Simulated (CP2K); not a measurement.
# CBr2F2 (dibromodifluoromethane) at PM6

Aim: the energy change on altering one bond length of CBr2F2 (dibromodifluoromethane) at PM6, from 2 runs. 

The results are computed with CP2K 2026.2.

2 further runs of the same task are left out: 2 set aside as unsound or not needed.

**Measured values to compare with.**

NIST CCCBDB quotes, for the gas: dipole moment 0.66 D.

The runs below are set against these values where they give the same quantity.

## 1. The system as given

CBr2F2: 5 atoms, total charge 0, spin state singlet. SMILES: `FC(F)(Br)Br`. Geometry: relaxed at PBE0-D4/def2-TZVP.

Bond lengths: F1–C2 1.324 Å, C2–F3 1.324 Å, C2–Br4 1.933 Å, C2–Br5 1.933 Å. Angles: F1–C2–F3 108.1°, F1–C2–Br4 109.2°, F1–C2–Br5 109.2°, F3–C2–Br4 109.2°, F3–C2–Br5 109.2°, Br4–C2–Br5 111.7°.

## 2. The energy at PM6

The input, molecule.xyz:

```xyz
5

F     -0.970400    -0.113400     0.986300
C      0.004800    -0.087600     0.090900
F      0.914800    -0.981400     0.446600
Br    -0.709300    -0.561200    -1.642100
Br     0.810000     1.669900     0.077000
```

The input, job.inp:

```
&GLOBAL
  PROJECT_NAME job
  RUN_TYPE ENERGY
  PRINT_LEVEL MEDIUM
&END GLOBAL

&FORCE_EVAL
  METHOD QUICKSTEP
  &DFT
    &QS
      METHOD PM6
      EPS_DEFAULT 1.0E-10
      &SE
        &COULOMB
          CUTOFF [angstrom] 50
          RC_RANGE [angstrom] 0
        &END COULOMB
        &EXCHANGE
          CUTOFF [angstrom] 50
          RC_RANGE [angstrom] 0
        &END EXCHANGE
      &END SE
    &END QS
    &POISSON
      PERIODIC NONE
      POISSON_SOLVER ANALYTIC
    &END POISSON
    &SCF
      SCF_GUESS ATOMIC
      EPS_SCF 1.0E-06
      MAX_SCF 50
      &OT
        MINIMIZER DIIS
        PRECONDITIONER FULL_ALL
      &END OT
      &OUTER_SCF
        EPS_SCF 1.0E-06
        MAX_SCF 5
      &END OUTER_SCF
    &END SCF
    &PRINT
      &MOMENTS
        PERIODIC F
        REFERENCE COM
        MAX_MOMENT 1
      &END MOMENTS
      &MO_CUBES
        NLUMO 1
        NHOMO -1
        WRITE_CUBE F
      &END MO_CUBES
      &HIRSHFELD OFF
      &END HIRSHFELD
    &END PRINT
  &END DFT
  &SUBSYS
    &CELL
      ABC 13.9 14.7 14.6
      PERIODIC NONE
    &END CELL
    &TOPOLOGY
      COORD_FILE_NAME molecule.xyz
      COORD_FILE_FORMAT XYZ
      &CENTER_COORDINATES
      &END CENTER_COORDINATES
    &END TOPOLOGY
  &END SUBSYS
&END FORCE_EVAL
```

Command:

```
$ OMP_NUM_THREADS=1 cp2k.psmp -i job.inp > job.out 2>&1
```

The log of the run:

```text
CP2K| version string:                                       CP2K version 2026.2
[...]
 GLOBAL| Method name                                                        CP2K
[...]
 GLOBAL| Run type                                                         ENERGY
[...]
                             - Atoms:                                          5
[...]
                             - Spherical basis functions:                     30
[...]
 Number of electrons:                                                         32
[...]
     1 OT DIIS     0.15E+00    0.0     0.30044117       -52.1546477084 -5.22E+01
[...]
     9 OT DIIS     0.15E+00    0.0     0.00000045       -55.8699408591 -1.65E-10
  *** SCF run converged in     9 steps ***
  Core-core repulsion energy [eV]:                           2215.50114189789520
  Core Hamiltonian energy [eV]:                             -2468.98021824301941
  Two-electron integral energy [eV]:                        -2533.63866083050334
  Electronic energy [eV]:                                   -3735.79954865827131
  Total energy [eV]:                                        -1520.29840676037566
  Atomic reference energy [eV]:                              1516.80646102568062
  Heat of formation [kcal/mol]:                               -80.52618802140552
[...]
 SE_DIPOLE| Moment [Debye]         -0.02337280      -0.32959756       0.44806965
 SE_DIPOLE| Derivative [a.u.]       0.00000000       0.00000000       0.00000000
 *** WARNING in qs_scf_post_se.F:140 :: Printing of MO cube files not ***
 *** implemented for Semi-Empirical method.                           ***
 ENERGY| Total FORCE_EVAL ( QS ) energy [hartree]            -55.869940859111281
[...]
```

It took 1.1 s on 1 thread of AMD EPYC 9R45 (Zen 5), shared host; peak memory 0.28 GiB.

## 3. The distorted shape at the same level

The input, molecule.xyz:

```xyz
5

F     -1.211965    -0.640661     0.990470
C     -0.236765    -0.614861     0.095070
F      0.673235    -1.508661     0.450770
Br    -0.950865    -1.088461    -1.637930
Br     0.810000     1.669900     0.077000
```

The input, run.inp:

```
&FORCE_EVAL
  METHOD QUICKSTEP
  &DFT
    &QS
      METHOD PM6
      EPS_DEFAULT 1.0E-10
      &SE
        &COULOMB
          CUTOFF [angstrom] 50
          RC_RANGE [angstrom] 0
        &END COULOMB
        &EXCHANGE
          CUTOFF [angstrom] 50
          RC_RANGE [angstrom] 0
        &END EXCHANGE
      &END SE
    &END QS
    &POISSON
      PERIODIC NONE
      POISSON_SOLVER ANALYTIC
    &END POISSON
    &SCF
      SCF_GUESS ATOMIC
      EPS_SCF 1.0E-06
      MAX_SCF 50
      &OT
        MINIMIZER DIIS
        PRECONDITIONER FULL_ALL
      &END OT
      &OUTER_SCF
        EPS_SCF 1.0E-06
        MAX_SCF 5
      &END OUTER_SCF
    &END SCF
    ! extra output
    &PRINT
      &MOMENTS
        PERIODIC F
        REFERENCE COM
        MAX_MOMENT 1
      &END MOMENTS
      &MO_CUBES
        NLUMO 1
        NHOMO -1
        WRITE_CUBE F
      &END MO_CUBES
      &HIRSHFELD OFF
      &END HIRSHFELD
    &END PRINT
  &END DFT
  ! structure
  &SUBSYS
    ! box in angstrom
    &CELL
      ABC 14 15.2 14.6
      PERIODIC NONE
    &END CELL
    &TOPOLOGY
      COORD_FILE_NAME molecule.xyz
      COORD_FILE_FORMAT XYZ
      &CENTER_COORDINATES
      &END CENTER_COORDINATES
    &END TOPOLOGY
  &END SUBSYS
&END FORCE_EVAL

&GLOBAL
  PROJECT run
  RUN_TYPE ENERGY
  PRINT_LEVEL MEDIUM
&END GLOBAL
```

Command:

```
$ OMP_NUM_THREADS=1 cp2k.psmp -i run.inp > run.out 2>&1
```

The log of the run:

```text
CP2K| version string:                                       CP2K version 2026.2
[...]
 GLOBAL| Method name                                                        CP2K
[...]
 GLOBAL| Run type                                                         ENERGY
[...]
                             - Atoms:                                          5
[...]
                             - Spherical basis functions:                     30
[...]
 Number of electrons:                                                         32
[...]
     1 OT DIIS     0.15E+00    0.0     0.29836042       -52.2624842034 -5.23E+01
[...]
     7 OT DIIS     0.15E+00    0.0     0.00000081       -55.8211870234 -4.94E-10
  *** SCF run converged in     7 steps ***
  Core-core repulsion energy [eV]:                           2104.17211043672205
  Core Hamiltonian energy [eV]:                             -2464.07535707809302
  Two-electron integral energy [eV]:                        -2318.13700156415371
  Electronic energy [eV]:                                   -3623.14385786017010
  Total energy [eV]:                                        -1518.97174742344805
  Atomic reference energy [eV]:                              1516.80646102568062
  Heat of formation [kcal/mol]:                               -49.93269450163208
[...]
 SE_DIPOLE| Moment [Debye]          1.07429610       1.87021587       0.74446806
 SE_DIPOLE| Derivative [a.u.]       0.00000000       0.00000000       0.00000000
 *** WARNING in qs_scf_post_se.F:140 :: Printing of MO cube files not ***
 *** implemented for Semi-Empirical method.                           ***
 ENERGY| Total FORCE_EVAL ( QS ) energy [hartree]            -55.821187023440110
[...]
```

It took 1.1 s on 1 thread of AMD EPYC 9R45 (Zen 5), shared host; peak memory 0.28 GiB.

## 4. What came out

Level: PM6.

| quantity | value |
| --- | --- |
| first shape: total energy | -55.86994 Eh |
| first shape: dipole moment | 0.56 D |
| first shape: heat of formation | -80.5 kcal/mol |
| distorted shape: total energy | -55.82119 Eh |
| distorted shape: dipole moment | 2.28 D |
| distorted shape: heat of formation | -49.9 kcal/mol |
| energy change with the C2–Br5 bond stretched from 1.933 to 2.513 Å | 1.327 eV |

With the C2–Br5 bond stretched from 1.933 to 2.513 Å the energy rises by 1.33 eV (128 kJ/mol). The first shape isn't relaxed at this level, so the change isn't measured from a minimum. Experiment gives 0.66 D for the dipole moment (NIST CCCBDB), so the computed value is 0.10 D (16 %) too low.
